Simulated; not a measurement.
# C₃H₄FNSi: trial inputs and their diagnosis

Aim: try 3 inputs for C₃H₄FNSi as typed, read how each ends, and find what has to change.

Computed with an electronic-structure code, Gaussian basis. Level: the settings change from run to run.

### Step 1. The geometry

An earlier PBE0-D4 in a triple-zeta def2 set relaxation fixed the geometry.

10 atoms, charge 0, spin multiplicity 1.

Atoms are counted from 1 here; the program's logs count them from 0.

Bond lengths: C1–C2 1.330 Å, C1–H7 1.086 Å, C1–H8 1.086 Å, C2–Si3 1.837 Å, C2–H9 1.088 Å, Si3–F4 1.591 Å, Si3–C5 1.852 Å, Si3–H10 1.476 Å, C5–N6 1.152 Å. Angles: C2–C1–H7 121.8°, C2–C1–H8 121.9°, H7–C1–H8 116.3°, C1–C2–Si3 121.8°, C1–C2–H9 119.2°, Si3–C2–H9 118.9°, C2–Si3–F4 109.7°, C2–Si3–C5 109.5°, C2–Si3–H10 114.7°, F4–Si3–C5 107.0°, F4–Si3–H10 109.0°, C5–Si3–H10 106.6°, Si3–C5–N6 177.6°.

### Step 2. Attempt 1

File in.yaml:

```yaml
crystal:
  periodic: [false, false, false]
  atoms:
    - {symbol: C, position_ang: [-2.435442, -3.409975, -1.627114]}
    - {symbol: C, position_ang: [-0.690523, -0.806242, -1.827572]}
    - {symbol: Si, position_ang: [1.770859, 0.821106, 1.141784]}
    - {symbol: F, position_ang: [1.038769, -0.802209, 4.298236]}
    - {symbol: C, position_ang: [0.233454, 4.605421, 1.533347]}
    - {symbol: N, position_ang: [-1.159335, 6.897811, 1.727625]}
    - {symbol: H, position_ang: [-2.177689, -4.803450, 1.115105]}
    - {symbol: H, position_ang: [-2.816698, -5.087107, -3.505812]}
    - {symbol: H, position_ang: [-0.138446, -0.043738, -4.465664]}
    - {symbol: H, position_ang: [4.779057, 1.259649, -0.028060]}
basis:
  gaussian: {orbitals: def2-TZVP}
total_charge: 1
magnetization: {spin_polarized: true, initial_magnetization: 1}
hamiltonian: {xc: {name: PBE}, pseudopotentials: {relativity: scalar}}
accuracy: high
output: {forces: true}
```

Command:

```bash
> dft run in.yaml --threads 4 --pin off --events-out ev --progress --plain --max-ram 10444MiB
```

The program printed:

```text
Functional definition: PBE
  name "PBE"
  cite "Perdew, Burke & Ernzerhof, Phys. Rev. Lett. 77, 3865 (1996) doi:10.1103/PhysRevLett.77.3865"
  parent pbe
  parameter kappa = 0.804
  parameter beta = 0.06672455060314922
  exchange = pbe_x(kappa = kappa, mu = beta*pi^2/3)
  correlation = pbe_c(beta = beta)
3154 factors; integrals over basis functions are off by at most 2.6e-7 eV
mean field evaluation 1: about -15092.3437 eV, gradient 1.3e2 eV
mean field evaluation 2: about -14240.7603 eV, gradient 2.2e2 eV
mean field evaluation 4: about -14754.6983 eV, gradient 1.7e2 eV
mean field evaluation 8: about -15211.0879 eV, gradient 1.4e1 eV
mean field evaluation 16: about -15216.5477 eV, gradient 2.2e1 eV
mean field evaluation 32: about -15219.6090 eV, gradient 6.5e-2 eV
mean field evaluation 64: about -15186.8865 eV, gradient 5.1e1 eV
mean field evaluation 96: about -15219.6287 eV, gradient 3.5e-5 eV
mean field evaluation 128: about -15219.6011 eV, gradient 3.8e-2 eV
mean field evaluation 160: about -15218.6942 eV, gradient 6.4e0 eV
mean field evaluation 192: about -15219.5808 eV, gradient 2.8e0 eV
mean field evaluation 224: about -15219.5938 eV, gradient 2.9e-1 eV
Error: SIGTERM received: run cancelled behind 224 evaluations of the mean field
```

Wall time 91 s (4 threads of Arm Neoverse V2, shared host).

**Diagnosis.** The run hit its time limit. The geometry is stretched to more than twice its size. The shortest distance is 2.55 Å (C1–H8), against 1.09 Å in the relaxed molecule. It also asks for charge 1 and multiplicity 2, another species or state than the molecule above. Its coordinates are also moved off the relaxed structure (shortest distance 2.55 Å, against 1.09 Å), and have to be restored too. Fix: use the relaxed coordinates, and set charge and spin to those of the species named.

### Step 3. Attempt 2

File in.yaml:

```yaml
crystal:
  periodic: [false, false, false]
  atoms:
    - {symbol: C, position_ang: [-0.850838, -1.518605, -0.630343]}
    - {symbol: C, position_ang: [-0.161695, -0.398719, -0.832705]}
    - {symbol: Si, position_ang: [0.803686, 0.400503, 0.509903]}
    - {symbol: F, position_ang: [0.619283, -0.417681, 1.861521]}
    - {symbol: C, position_ang: [0.146056, 2.104950, 0.814531]}
    - {symbol: N, position_ang: [-0.257682, 3.174151, 0.956783]}
    - {symbol: H, position_ang: [-0.879256, -2.005419, 0.339688]}
    - {symbol: H, position_ang: [-1.417612, -1.994544, -1.424899]}
    - {symbol: H, position_ang: [-0.164725, 0.055889, -1.821565]}
    - {symbol: H, position_ang: [2.245783, 0.548374, 0.229886]}
basis:
  gaussian: {orbitals: cc-pVTZ-DK}
magnetization: {spin_polarized: true, initial_magnetization: 4}
hamiltonian: {xc: {name: B2PLYP}}
output: {forces: true}
```

Same command.

The program printed, shortened:

```text
Functional definition: B2PLYP
  name "B2PLYP"
  cite "Grimme, J. Chem. Phys. 124, 034108 (2006) doi:10.1063/1.2148954"
  cite "Becke, Phys. Rev. A 38, 3098 (1988) doi:10.1103/PhysRevA.38.3098"
  cite "Lee, Yang & Parr, Phys. Rev. B 37, 785 (1988) doi:10.1103/PhysRevB.37.785"
[...]
1407 factors; integrals over basis functions are off by at most 9.6e-4 eV
[...]
mean field -15258.29576951 eV, -560.7320270852 hartree, gradient 3.5e-6 eV, S^2 6.017970; 6 other end points of the search recorded, 0 dependent functions left out
10 core orbitals not correlated: weight in the atoms' cores, before any rotation towards them, 1.000 or more for the frozen orbitals, at most 0.000 for the correlated occupied ones
reference -15258.29593120 eV, -560.7320330271 hartree; 18, 14 occupied and 212, 216 virtual orbitals, 1407 factors
second order -29.62485518 eV of doubles, -0.00000000 eV of singles
[...]
Relativity: scalar
Atom 0 at    -0.850838    -1.518605    -0.630343 Å, force    -5.271110    -8.420411     1.160978 eV/Å
Atom 1 at    -0.161695    -0.398719    -0.832705 Å, force     4.973993     7.980434    -1.069826 eV/Å
Atom 2 at     0.803686     0.400503     0.509903 Å, force    -0.049199     1.527227    -0.890775 eV/Å
Atom 3 at     0.619283    -0.417681     1.861521 Å, force     0.023506    -0.698898     0.550970 eV/Å
Atom 4 at     0.146056     2.104950     0.814531 Å, force     5.167797   -13.526298    -1.958473 eV/Å
Atom 5 at    -0.257682     3.174151     0.956783 Å, force    -4.981017    13.161699     1.745173 eV/Å
Atom 6 at    -0.879256    -2.005419     0.339688 Å, force    -0.049137     0.029430    -0.272530 eV/Å
Atom 7 at    -1.417612    -1.994544    -1.424899 Å, force     0.063546     0.017101     0.260887 eV/Å
Atom 8 at    -0.164725     0.055889    -1.821565 Å, force     0.075658     0.013626     0.248751 eV/Å
Atom 9 at     2.245783     0.548374     0.229886 Å, force     0.045964    -0.083909     0.224844 eV/Å
Dipole moment:     0.014371    -0.311680    -0.399458 e Å
```

Run time: 53 s. Hardware: 4 threads of Arm Neoverse V2, shared host; peak memory 1.2 GiB.

What is wrong: The run converged, but a converged run isn't a right one. The spin is set far too high for this molecule. It asks for 4 unpaired electrons; the ground state has 0. Its energy belongs to an excited spin state, not the ground state. Cure: set initial_magnetization back to that of the ground state.

### Step 4. Attempt 3

File in.yaml:

```yaml
crystal:
  periodic: [false, false, false]
  atoms:
    - {symbol: C, position_ang: [-1.057637, -1.413202, -0.637167]}
    - {symbol: Xx, position_ang: [-0.246757, -0.393602, -0.756974]}
    - {symbol: Si, position_ang: [0.901038, 0.451422, 0.445918]}
    - {symbol: F, position_ang: [0.837488, -0.764999, 1.823203]}
    - {symbol: C, position_ang: [0.294936, 2.148434, 0.919833]}
    - {symbol: N, position_ang: [-0.070374, 3.430849, 0.992170]}
    - {symbol: H, position_ang: [-0.776663, -1.951786, 0.440729]}
    - {symbol: H, position_ang: [-1.479092, -2.092710, -1.459712]}
    - {symbol: H, position_ang: [-0.067285, -0.068746, -1.928906]}
    - {symbol: H, position_ang: [2.158908, 0.773729, 0.094645]}
basis:
  gaussian: {orbitals: def2-TZVPD}
hamiltonian: {xc: {name: PBE0}, dispersion: d3bj}
output: {forces: true}
```

The command is unchanged.

The program printed:

```text
Error: YAML parse error: error: line 5 column 16: `Xx` is not an element symbol (H … Og, case-exact)
 --> <input>:5:16
  |
3 |   atoms:
4 |     - {symbol: C, position_ang: [-1.057637, -1.413202, -0.637167]}
5 |     - {symbol: Xx, position_ang: [-0.246757, -0.393602, -0.756974]}
  |                ^ `Xx` is not an element symbol (H … Og, case-exact)
6 |     - {symbol: Si, position_ang: [0.901038, 0.451422, 0.445918]}
7 |     - {symbol: F, position_ang: [0.837488, -0.764999, 1.823203]}
  |
```

It took 0.05 s on 4 threads of Arm Neoverse V2, shared host.

What is wrong: The program refused the input. An element symbol is wrong. Its coordinates are also moved off the relaxed structure (shortest distance 1.15 Å, against 1.09 Å), and have to be restored too. Cure: correct the symbol.

### Step 5. How the tries ended

```
attempt              level      ended                                                  cause    time
      1      PBE/def2-TZVP    timeout  the geometry is stretched to more than twice its size    91 s
      2  B2PLYP/cc-pVTZ-DK  converged         the spin is set far too high for this molecule    53 s
      3    PBE0/def2-TZVPD    refused                             an element symbol is wrong  0.05 s
```

In words: 1 timeout, 1 converged, 1 refused. A refusal costs next to no computing time. The dangerous case is the input that converges on a wrong geometry, charge, spin, basis or grid: often only a look at the input shows it.
